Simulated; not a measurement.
# AlBClH₆NSi: single points with varied inputs

How do the results and run time of AlBClH₆NSi respond when the settings are drawn wide?

Method: the settings change from run to run; program: unnamed code, Gaussian basis.

**1. The molecule**

The geometry comes from an earlier relaxation with PBE0-D4 in a triple-zeta def2 set; it is a stationary point, not always the lowest conformer.

SMILES `[SiH3][NH][AlH][BH]Cl`, 11 atoms, charge 0, spin multiplicity 1.

Atoms are counted from 1 here; the program's logs count them from 0.

Bond lengths: Si1–N2 1.723 Å, Si1–H6 1.489 Å, Si1–H7 1.492 Å, Si1–H8 1.490 Å, N2–Al3 1.788 Å, N2–H9 1.011 Å, Al3–B4 2.131 Å, Al3–H10 1.588 Å, B4–Cl5 1.755 Å, B4–H11 1.197 Å. Angles: N2–Si1–H6 113.2°, N2–Si1–H7 106.1°, N2–Si1–H8 112.9°, H6–Si1–H7 108.6°, H6–Si1–H8 107.4°, H7–Si1–H8 108.6°, Si1–N2–Al3 124.6°, Si1–N2–H9 116.3°, Al3–N2–H9 119.1°, N2–Al3–B4 115.3°, N2–Al3–H10 117.6°, B4–Al3–H10 127.1°, Al3–B4–Cl5 118.7°, Al3–B4–H11 127.6°, Cl5–B4–H11 113.7°.

**2. wB97X/cc-pVTZ-DK**

This run has density fitting with cc-pVTZ-jkfit, the search for lower states set to full.

in.yaml reads:

```yaml
crystal:
  periodic: [false, false, false]
  atoms:
    - {symbol: Si, position_ang: [-1.090866, -0.524492, 1.237354]}
    - {symbol: N, position_ang: [0.358254, 0.406044, 1.186240]}
    - {symbol: Al, position_ang: [1.320516, 0.704350, -0.290911]}
    - {symbol: B, position_ang: [0.537948, -0.157456, -2.075720]}
    - {symbol: Cl, position_ang: [-0.454633, 0.837709, -3.126314]}
    - {symbol: H, position_ang: [-2.282781, 0.269476, 1.646520]}
    - {symbol: H, position_ang: [-1.308514, -1.026358, -0.150510]}
    - {symbol: H, position_ang: [-0.997896, -1.692666, 2.157057]}
    - {symbol: H, position_ang: [0.662004, 0.811579, 2.061488]}
    - {symbol: H, position_ang: [2.631029, 1.590493, -0.149226]}
    - {symbol: H, position_ang: [0.690140, -1.275479, -2.475376]}
basis:
  gaussian: {orbitals: cc-pVTZ-DK, fitting: {mean_field: cc-pVTZ-jkfit}}
hamiltonian: {xc: {name: wB97X}}
scf: {lower_state_search: full}
```

Started as:

```bash
dft run in.yaml --threads 4 --pin off --events-out ev --progress --plain --max-ram 10444MiB
```

Standard output:

```text
Functional definition: wB97X
  name "wB97X"
  cite "Chai & Head-Gordon, J. Chem. Phys. 128, 084106 (2008) doi:10.1063/1.2834918"
  cite "Becke, J. Chem. Phys. 107, 8554 (1997) doi:10.1063/1.475007"
  parameter omega = 0.3/bohr
  parameter cx = 0.157706
  parameter cx1 = 0.726479
  parameter cx2 = 1.04760
  parameter cx3 = -5.70635
  parameter cx4 = 13.2794
  parameter css1 = -4.33879
  parameter css2 = 18.2308
  parameter css3 = -31.7430
  parameter css4 = 17.2901
  parameter cos1 = 2.37031
  parameter cos2 = -11.3995
  parameter cos3 = 6.58405
  parameter cos4 = -3.78132
  # The coefficients of nought are those of the uniform gas.
  exchange = spin_sum(e_x_unif_sr(omega)*poly(b97_u_x, 1 - cx, cx1, cx2, cx3, cx4)) + cx*exact_x_sr(omega)
      + exact_x_lr(omega)
  correlation = spin_sum(e_c_pw_same_spin*poly(b97_u_same, 1, css1, css2, css3, css4))
      + integral(e_c_pw_opposite_spin*poly(b97_u_opposite, 1, cos1, cos2, cos3, cos4))
701 factors; integrals over basis functions are off by at most 7.4e-1 eV
701 factors; integrals over basis functions are off by at most 8.3e-7 eV
mean field evaluation 1: about -29326.5459 eV, gradient 5.4e1 eV
mean field evaluation 2: about -29326.5488 eV, gradient 5.4e1 eV
mean field evaluation 4: about -29332.1183 eV, gradient 3.8e0 eV
mean field evaluation 8: about -29332.1719 eV, gradient 7.6e-2 eV
mean field evaluation 16: about -29332.1720 eV, gradient 4.3e-5 eV
mean field -29332.17196128 eV, -1077.9374375169 hartree, gradient 4.4e-5 eV, S^2 0.000000; 0 other end points of the search recorded, 0 dependent functions left out
reference -29332.17191756 eV, -1077.9374359100 hartree; 31, 31 occupied and 215, 215 virtual orbitals, 701 factors
Total energy: -29332.17191756 eV, -1077.9374359100 hartree
Relativity: scalar
```

Wall time 7 s (4 threads of Arm Neoverse V2, shared host); peak memory 0.79 GiB.

**3. RPBE/aug-cc-pVTZ**

Options: finite nuclei, relativity set to none, the search for lower states set to light.

Changes to in.yaml since step 2:

```diff
@@ -15,4 +15,5 @@
 basis:
-  gaussian: {orbitals: cc-pVTZ-DK, fitting: {mean_field: cc-pVTZ-jkfit}}
-hamiltonian: {xc: {name: wB97X}}
-scf: {lower_state_search: full}
+  gaussian: {orbitals: aug-cc-pVTZ, nuclear_model: gaussian}
+hamiltonian: {xc: {name: RPBE}, pseudopotentials: {relativity: none}}
+scf: {lower_state_search: light}
+output: {forces: true}
```

Launched as before.

Standard output:

```text
Functional definition: RPBE
  name "RPBE"
  cite "Hammer, Hansen & Nørskov, Phys. Rev. B 59, 7413 (1999) doi:10.1103/PhysRevB.59.7413"
  cite "Perdew, Burke & Ernzerhof, Phys. Rev. Lett. 77, 3865 (1996) doi:10.1103/PhysRevLett.77.3865"
  parameter kappa = 0.804
  parameter beta = 0.06672455060314922
  exchange = rpbe_x(kappa = kappa, mu = beta*pi^2/3)
  correlation = pbe_c(beta = beta)
1854 factors; their error is unknown
mean field evaluation 1: about -29246.2643 eV, gradient 8.6e1 eV
mean field evaluation 2: about -29167.1922 eV, gradient 1.6e2 eV
mean field evaluation 4: about -29260.1499 eV, gradient 2.7e1 eV
mean field evaluation 8: about -29262.2110 eV, gradient 1.0e-1 eV
mean field evaluation 16: about -29262.1676 eV, gradient 5.9e-3 eV
mean field -29262.16758137 eV, -1075.3648240059 hartree, gradient 2.5e-5 eV, S^2 0.000000; 0 other end points of the search recorded, 0 dependent functions left out
the calculation of the forces begins
reference -29262.16766386 eV, -1075.3648270371 hartree; 31, 31 occupied and 349, 349 virtual orbitals, 1854 factors
Total energy: -29262.16766386 eV, -1075.3648270371 hartree
Atom 0 at    -1.090866    -0.524492     1.237354 Å, force    -0.444444    -0.285160     0.069836 eV/Å
Atom 1 at     0.358254     0.406044     1.186240 Å, force     0.227940     0.187219     0.195460 eV/Å
Atom 2 at     1.320516     0.704350    -0.290911 Å, force     0.292014     0.072231    -0.383342 eV/Å
Atom 3 at     0.537948    -0.157456    -2.075720 Å, force     0.184357    -0.186413     0.166196 eV/Å
Atom 4 at    -0.454633     0.837709    -3.126314 Å, force    -0.289133     0.293005    -0.355262 eV/Å
Atom 5 at    -2.282781     0.269476     1.646520 Å, force    -0.227051     0.130412     0.070594 eV/Å
Atom 6 at    -1.308514    -1.026358    -0.150510 Å, force    -0.059596    -0.092692    -0.194000 eV/Å
Atom 7 at    -0.997896    -1.692666     2.157057 Å, force     0.000508    -0.214961     0.162525 eV/Å
Atom 8 at     0.662004     0.811579     2.061488 Å, force     0.102896     0.140025     0.311005 eV/Å
Atom 9 at     2.631029     1.590493    -0.149226 Å, force     0.178712     0.125292     0.025502 eV/Å
Atom 10 at     0.690140    -1.275479    -2.475376 Å, force     0.033796    -0.168959    -0.068513 eV/Å
Dipole moment:     0.128459     0.004468     0.217986 e Å
```

Wall time 6.5 s (4 threads of Arm Neoverse V2, shared host); peak memory 0.79 GiB.

Largest force 0.544 eV/Å, dipole 1.22 D.

**4. r2SCAN0/def2-TZVPD**

This run has D3(BJ) with three-body dispersion.

Changes to in.yaml since step 3:

```diff
@@ -15,5 +15,4 @@
 basis:
-  gaussian: {orbitals: aug-cc-pVTZ, nuclear_model: gaussian}
-hamiltonian: {xc: {name: RPBE}, pseudopotentials: {relativity: none}}
-scf: {lower_state_search: light}
+  gaussian: {orbitals: def2-TZVPD}
+hamiltonian: {xc: {name: r2SCAN0}, dispersion: d3bjatm}
 output: {forces: true}
```

Launched as before.

Standard output:

```text
Functional definition: r2SCAN0
  name "r2SCAN0"
  cite "Bursch, Neugebauer, Ehlert & Grimme, J. Chem. Phys. 156, 134105 (2022) doi:10.1063/5.0086040"
  cite "Furness, Kaplan, Ning, Perdew & Sun, J. Phys. Chem. Lett. 11, 8208 (2020) doi:10.1021/acs.jpclett.0c02405"
  cite "Furness, Kaplan, Ning, Perdew & Sun, J. Phys. Chem. Lett. 11, 9248 (2020) doi:10.1021/acs.jpclett.0c03077"
  parent r2scan
  parameter a = 0.25
  parameter k0 = 0.174
  parameter k1 = 0.065
  parameter a1 = 4.9479
  exchange = (1 - a)*r2scan_x(k0 = k0, k1 = k1, a1 = a1) + a*exact_x
  correlation = r2scan_c
1548 factors; their error is unknown
mean field evaluation 1: about -29253.1917 eV, gradient 6.1e1 eV
mean field evaluation 2: about -29238.6542 eV, gradient 9.3e1 eV
mean field evaluation 4: about -29260.3243 eV, gradient 4.7e0 eV
mean field evaluation 8: about -29260.3878 eV, gradient 6.6e-2 eV
mean field evaluation 16: about -29260.4314 eV, gradient 2.6e-5 eV
mean field -29260.43139673 eV, -1075.3010203970 hartree, gradient 2.6e-5 eV, S^2 0.000000; 0 other end points of the search recorded, 0 dependent functions left out
the calculation of the forces begins
reference -29260.43141681 eV, -1075.3010211350 hartree; 31, 31 occupied and 229, 229 virtual orbitals, 1548 factors
Total energy: -29260.52670306 eV, -1075.3045228401 hartree
Atom 0 at    -1.090866    -0.524492     1.237354 Å, force     0.039772     0.028951     0.016005 eV/Å
Atom 1 at     0.358254     0.406044     1.186240 Å, force    -0.031810    -0.015985     0.012579 eV/Å
Atom 2 at     1.320516     0.704350    -0.290911 Å, force    -0.014106     0.024426     0.121936 eV/Å
Atom 3 at     0.537948    -0.157456    -2.075720 Å, force     0.041031    -0.092035    -0.005544 eV/Å
Atom 4 at    -0.454633     0.837709    -3.126314 Å, force    -0.001222    -0.000777    -0.002023 eV/Å
Atom 5 at    -2.282781     0.269476     1.646520 Å, force     0.105243    -0.067334    -0.036151 eV/Å
Atom 6 at    -1.308514    -1.026358    -0.150510 Å, force     0.017868     0.040251     0.111118 eV/Å
Atom 7 at    -0.997896    -1.692666     2.157057 Å, force    -0.005875     0.101762    -0.080246 eV/Å
Atom 8 at     0.662004     0.811579     2.061488 Å, force    -0.055583    -0.072306    -0.152823 eV/Å
Atom 9 at     2.631029     1.590493    -0.149226 Å, force    -0.074288    -0.052396    -0.016370 eV/Å
Atom 10 at     0.690140    -1.275479    -2.475376 Å, force    -0.021030     0.105443     0.031519 eV/Å
Dipole moment:     0.161667    -0.009196     0.239170 e Å
```

Run time: 9 s. Hardware: 4 threads of Arm Neoverse V2, shared host; peak memory 0.91 GiB.

Largest force 0.178 eV/Å, dipole 1.39 D.

**5. SPW92/ANO-RCC-VTZP**

Changes to in.yaml since step 4:

```diff
@@ -15,4 +15,4 @@
 basis:
-  gaussian: {orbitals: def2-TZVPD}
-hamiltonian: {xc: {name: r2SCAN0}, dispersion: d3bjatm}
+  gaussian: {orbitals: ANO-RCC-VTZP}
+hamiltonian: {xc: {name: SPW92}}
 output: {forces: true}
```

Launched as before.

Standard output:

```text
Functional definition: SPW92
  name "SPW92"
  cite "Dirac, Proc. Camb. Phil. Soc. 26, 376 (1930) doi:10.1017/S0305004100016108"
  cite "Slater, Phys. Rev. 81, 385 (1951) doi:10.1103/PhysRev.81.385"
  cite "Perdew & Wang, Phys. Rev. B 45, 13244 (1992) doi:10.1103/PhysRevB.45.13244"
  exchange = slater_x
  correlation = pw_c
1888 factors; their error is unknown
mean field evaluation 1: about -29196.3482 eV, gradient 8.2e1 eV
mean field evaluation 2: about -29123.9441 eV, gradient 1.6e2 eV
mean field evaluation 4: about -29208.7269 eV, gradient 2.3e1 eV
mean field evaluation 8: about -29210.3606 eV, gradient 1.1e-1 eV
mean field evaluation 16: about -29210.3289 eV, gradient 6.1e-4 eV
mean field -29210.32888835 eV, -1073.4597871750 hartree, gradient 2.5e-5 eV, S^2 0.000000; 0 other end points of the search recorded, 0 dependent functions left out
the calculation of the forces begins
reference -29210.32895188 eV, -1073.4597895097 hartree; 31, 31 occupied and 215, 215 virtual orbitals, 1888 factors
Total energy: -29210.32895188 eV, -1073.4597895097 hartree
Relativity: scalar
Atom 0 at    -1.090866    -0.524492     1.237354 Å, force     0.096658     0.058033    -0.004187 eV/Å
Atom 1 at     0.358254     0.406044     1.186240 Å, force    -0.068981    -0.137977    -0.393261 eV/Å
Atom 2 at     1.320516     0.704350    -0.290911 Å, force    -0.174676    -0.129820    -0.168421 eV/Å
Atom 3 at     0.537948    -0.157456    -2.075720 Å, force    -0.167716     0.322824     0.141792 eV/Å
Atom 4 at    -0.454633     0.837709    -3.126314 Å, force     0.146486    -0.127513     0.139229 eV/Å
Atom 5 at    -2.282781     0.269476     1.646520 Å, force    -0.122007     0.092652     0.034985 eV/Å
Atom 6 at    -1.308514    -1.026358    -0.150510 Å, force     0.023322    -0.031644    -0.201823 eV/Å
Atom 7 at    -0.997896    -1.692666     2.157057 Å, force     0.020834    -0.123142     0.093259 eV/Å
Atom 8 at     0.662004     0.811579     2.061488 Å, force     0.152829     0.191519     0.400671 eV/Å
Atom 9 at     2.631029     1.590493    -0.149226 Å, force     0.067332     0.054434     0.040516 eV/Å
Atom 10 at     0.690140    -1.275479    -2.475376 Å, force     0.025918    -0.169367    -0.082760 eV/Å
Dipole moment:     0.117164     0.004400     0.225308 e Å
```

Wall time 4.7 s (4 threads of Arm Neoverse V2, shared host); peak memory 0.56 GiB.

Largest force 0.470 eV/Å, dipole 1.22 D.

**6. wB97X-V/cc-pVTZ**

Changes to in.yaml since step 5:

```diff
@@ -15,4 +15,4 @@
 basis:
-  gaussian: {orbitals: ANO-RCC-VTZP}
-hamiltonian: {xc: {name: SPW92}}
+  gaussian: {orbitals: cc-pVTZ}
+hamiltonian: {xc: {name: wB97X-V}}
 output: {forces: true}
```

Same command.

Standard output:

```text
Functional definition: wB97X-V
  name "wB97X-V"
  cite "Mardirossian & Head-Gordon, Phys. Chem. Chem. Phys. 16, 9904 (2014) doi:10.1039/C3CP54374A"
  cite "Becke, J. Chem. Phys. 107, 8554 (1997) doi:10.1063/1.475007"
  cite "Vydrov & Van Voorhis, J. Chem. Phys. 133, 244103 (2010) doi:10.1063/1.3521275"
  parameter omega = 0.3/bohr
  parameter cx = 0.167
  parameter cx1 = 0.603
  parameter cx2 = 1.194
  parameter css0 = 0.556
  parameter css1 = -0.257
  parameter cos0 = 1.219
  parameter cos1 = -1.850
  parameter b = 6.0
  parameter c = 0.01
  exchange = spin_sum(e_x_unif_sr(omega)*poly(b97_u_x, 1 - cx, cx1, cx2)) + cx*exact_x_sr(omega) + exact_x_lr(omega)
  correlation = spin_sum(e_c_pw_same_spin*poly(b97_u_same, css0, css1))
      + integral(e_c_pw_opposite_spin*poly(b97_u_opposite, cos0, cos1)) + vv10(b, c)
1601 factors; their error is unknown
348 factors; integrals over basis functions are off by at most 1.8e-5 eV
mean field evaluation 1: about -29254.6406 eV, gradient 5.2e1 eV
mean field evaluation 2: about -29253.6494 eV, gradient 5.5e1 eV
mean field evaluation 4: about -29259.9421 eV, gradient 8.1e-1 eV
mean field evaluation 8: about -29260.0170 eV, gradient 2.9e-1 eV
mean field evaluation 16: about -29260.0171 eV, gradient 7.3e-5 eV
mean field -29260.01714445 eV, -1075.2857969066 hartree, gradient 7.3e-5 eV, S^2 0.000000; 0 other end points of the search recorded, 0 dependent functions left out
the calculation of the forces begins
reference -29260.01714187 eV, -1075.2857968119 hartree; 31, 31 occupied and 215, 215 virtual orbitals, 1601 factors
Total energy: -29260.01714187 eV, -1075.2857968119 hartree
Atom 0 at    -1.090866    -0.524492     1.237354 Å, force    -0.223494    -0.136291     0.036721 eV/Å
Atom 1 at     0.358254     0.406044     1.186240 Å, force     0.116410     0.093940     0.091188 eV/Å
Atom 2 at     1.320516     0.704350    -0.290911 Å, force     0.135355     0.072109    -0.062264 eV/Å
Atom 3 at     0.537948    -0.157456    -2.075720 Å, force     0.131734    -0.142508     0.039211 eV/Å
Atom 4 at    -0.454633     0.837709    -3.126314 Å, force    -0.124577     0.112713    -0.128662 eV/Å
Atom 5 at    -2.282781     0.269476     1.646520 Å, force    -0.009640     0.007945     0.006042 eV/Å
Atom 6 at    -1.308514    -1.026358    -0.150510 Å, force    -0.016846    -0.013823    -0.006344 eV/Å
Atom 7 at    -0.997896    -1.692666     2.157057 Å, force     0.001839    -0.009793     0.009636 eV/Å
Atom 8 at     0.662004     0.811579     2.061488 Å, force     0.003262     0.007352     0.017926 eV/Å
Atom 9 at     2.631029     1.590493    -0.149226 Å, force    -0.002338    -0.005071    -0.010040 eV/Å
Atom 10 at     0.690140    -1.275479    -2.475376 Å, force    -0.011704     0.013426     0.006587 eV/Å
Dipole moment:     0.163900    -0.006279     0.245124 e Å
```

Run time: 11 s. Hardware: 4 threads of Arm Neoverse V2, shared host; peak memory 0.99 GiB.

Largest force 0.264 eV/Å, dipole 1.42 D.

**7. r2SCAN50/def2-mTZVP**

This run has density fitting with cc-pVTZ-jkfit, D3(BJ) with three-body dispersion, the search for lower states set to off.

Changes to in.yaml since step 6:

```diff
@@ -15,4 +15,4 @@
 basis:
-  gaussian: {orbitals: cc-pVTZ}
-hamiltonian: {xc: {name: wB97X-V}}
-output: {forces: true}
+  gaussian: {orbitals: def2-mTZVP, fitting: {mean_field: cc-pVTZ-jkfit}}
+hamiltonian: {xc: {name: r2SCAN50}, dispersion: d3bjatm}
+scf: {lower_state_search: off}
```

Launched as before.

Standard output:

```text
Functional definition: r2SCAN50
  name "r2SCAN50"
  cite "Bursch, Neugebauer, Ehlert & Grimme, J. Chem. Phys. 156, 134105 (2022) doi:10.1063/5.0086040"
  cite "Furness, Kaplan, Ning, Perdew & Sun, J. Phys. Chem. Lett. 11, 8208 (2020) doi:10.1021/acs.jpclett.0c02405"
  cite "Furness, Kaplan, Ning, Perdew & Sun, J. Phys. Chem. Lett. 11, 9248 (2020) doi:10.1021/acs.jpclett.0c03077"
  parent r2scan
  parameter a = 0.5
  parameter k0 = 0.174
  parameter k1 = 0.065
  parameter a1 = 4.9479
  exchange = (1 - a)*r2scan_x(k0 = k0, k1 = k1, a1 = a1) + a*exact_x
  correlation = r2scan_c
these checks for a lower state are left out or cut short: stability, starts, cluster_reference, orbital_swaps, neighbouring_geometries, increment
701 factors; integrals over basis functions are off by at most 2.7e-1 eV
mean field evaluation 1: about -29253.9924 eV, gradient 5.1e1 eV
mean field evaluation 2: about -29250.9772 eV, gradient 6.0e1 eV
mean field evaluation 4: about -29259.1544 eV, gradient 1.2e0 eV
mean field evaluation 8: about -29259.1577 eV, gradient 2.2e-2 eV
mean field evaluation 16: about -29259.1578 eV, gradient 7.4e-6 eV
mean field -29259.15775064 eV, -1075.2542147667 hartree, gradient 1.7e-6 eV, S^2 0.000000; 0 other end points of the search recorded, 0 dependent functions left out
reference -29259.15775993 eV, -1075.2542151081 hartree; 31, 31 occupied and 91, 91 virtual orbitals, 701 factors
Total energy: -29259.26527030 eV, -1075.2581660411 hartree
Checks for a lower state left out: stability, starts, cluster_reference, orbital_swaps, neighbouring_geometries, increment
```

It took 1.5 s on 4 threads of Arm Neoverse V2, shared host; peak memory 0.56 GiB.

**8. B3LYP5/ANO-RCC-VTZP**

Set apart from the defaults: charge +1, multiplicity 2, atoms shaken by 0.03 Å, density fitting with cc-pVTZ-jkfit.

in.yaml reads:

```yaml
crystal:
  periodic: [false, false, false]
  atoms:
    - {symbol: Si, position_ang: [-1.084431, -0.464577, 1.253422]}
    - {symbol: N, position_ang: [0.350925, 0.458656, 1.187452]}
    - {symbol: Al, position_ang: [1.305514, 0.690033, -0.297270]}
    - {symbol: B, position_ang: [0.505672, -0.115985, -2.145021]}
    - {symbol: Cl, position_ang: [-0.476401, 0.840945, -3.168468]}
    - {symbol: H, position_ang: [-2.244236, 0.170885, 1.623068]}
    - {symbol: H, position_ang: [-1.316525, -0.997430, -0.123383]}
    - {symbol: H, position_ang: [-0.968472, -1.744103, 2.153821]}
    - {symbol: H, position_ang: [0.649818, 0.802526, 2.067051]}
    - {symbol: H, position_ang: [2.610593, 1.582199, -0.105708]}
    - {symbol: H, position_ang: [0.737353, -1.308698, -2.505107]}
basis:
  gaussian: {orbitals: ANO-RCC-VTZP, fitting: {mean_field: cc-pVTZ-jkfit}}
total_charge: 1
magnetization: {spin_polarized: true, initial_magnetization: 1}
hamiltonian: {xc: {name: B3LYP5}}
output: {forces: true}
```

The command is unchanged.

Standard output:

```text
Functional definition: B3LYP5
  name "B3LYP5"
  cite "Stephens, Devlin, Chabalowski & Frisch, J. Phys. Chem. 98, 11623 (1994) doi:10.1021/j100096a001"
  cite "Becke, Phys. Rev. A 38, 3098 (1988) doi:10.1103/PhysRevA.38.3098"
  cite "Lee, Yang & Parr, Phys. Rev. B 37, 785 (1988) doi:10.1103/PhysRevB.37.785"
  cite "Vosko, Wilk & Nusair, Can. J. Phys. 58, 1200 (1980) doi:10.1139/p80-159"
  parameter a0 = 0.2
  parameter ax = 0.72
  parameter ac = 0.81
  exchange = (1 - a0 - ax)*slater_x + ax*b88_x + a0*exact_x
  correlation = (1 - ac)*vwn5_c + ac*lyp_c
701 factors; integrals over basis functions are off by at most 1.2e0 eV
mean field evaluation 1: about -29304.0859 eV, gradient 6.3e1 eV
mean field evaluation 2: about -29188.6409 eV, gradient 1.2e2 eV
mean field evaluation 4: about -29318.0474 eV, gradient 1.6e1 eV
mean field evaluation 8: about -29319.5046 eV, gradient 7.6e-1 eV
mean field evaluation 16: about -29319.5191 eV, gradient 2.5e-3 eV
mean field evaluation 32: about -29319.4946 eV, gradient 2.6e-1 eV
mean field -29319.51909809 eV, -1077.4724533709 hartree, gradient 2.7e-5 eV, S^2 0.756785; 3 other end points of the search recorded, 0 dependent functions left out
the calculation of the forces begins
reference -29319.51944462 eV, -1077.4724661056 hartree; 31, 30 occupied and 215, 216 virtual orbitals, 701 factors
Total energy: -29319.51944462 eV, -1077.4724661056 hartree
Relativity: scalar
Atom 0 at    -1.084431    -0.464577     1.253422 Å, force     0.466974    -3.116889    -0.106293 eV/Å
Atom 1 at     0.350925     0.458656     1.187452 Å, force    -0.075806    -0.026378    -1.100494 eV/Å
Atom 2 at     1.305514     0.690033    -0.297270 Å, force     0.564055     0.606401     1.271748 eV/Å
Atom 3 at     0.505672    -0.115985    -2.145021 Å, force    -0.601889    -1.468791    -1.796290 eV/Å
Atom 4 at    -0.476401     0.840945    -3.168468 Å, force     0.434738    -0.112609     0.608819 eV/Å
Atom 5 at    -2.244236     0.170885     1.623068 Å, force    -1.815463     1.418702     0.788431 eV/Å
Atom 6 at    -1.316525    -0.997430    -0.123383 Å, force     0.272552     0.142868    -0.151426 eV/Å
Atom 7 at    -0.968472    -1.744103     2.153821 Å, force     0.137798     0.981656    -0.612820 eV/Å
Atom 8 at     0.649818     0.802526     2.067051 Å, force     0.693723     0.385358     0.893677 eV/Å
Atom 9 at     2.610593     1.582199    -0.105708 Å, force    -0.090694    -0.070963    -0.523059 eV/Å
Atom 10 at     0.737353    -1.308698    -2.505107 Å, force     0.014012     1.260644     0.727706 eV/Å
Dipole moment:     0.493917     0.050142    -0.147078 e Å
```

Wall time 24 s (4 threads of Arm Neoverse V2, shared host); peak memory 0.78 GiB.

Largest force 3.153 eV/Å, ⟨S²⟩ 0.757.

(Continued in part 2 of 2.)
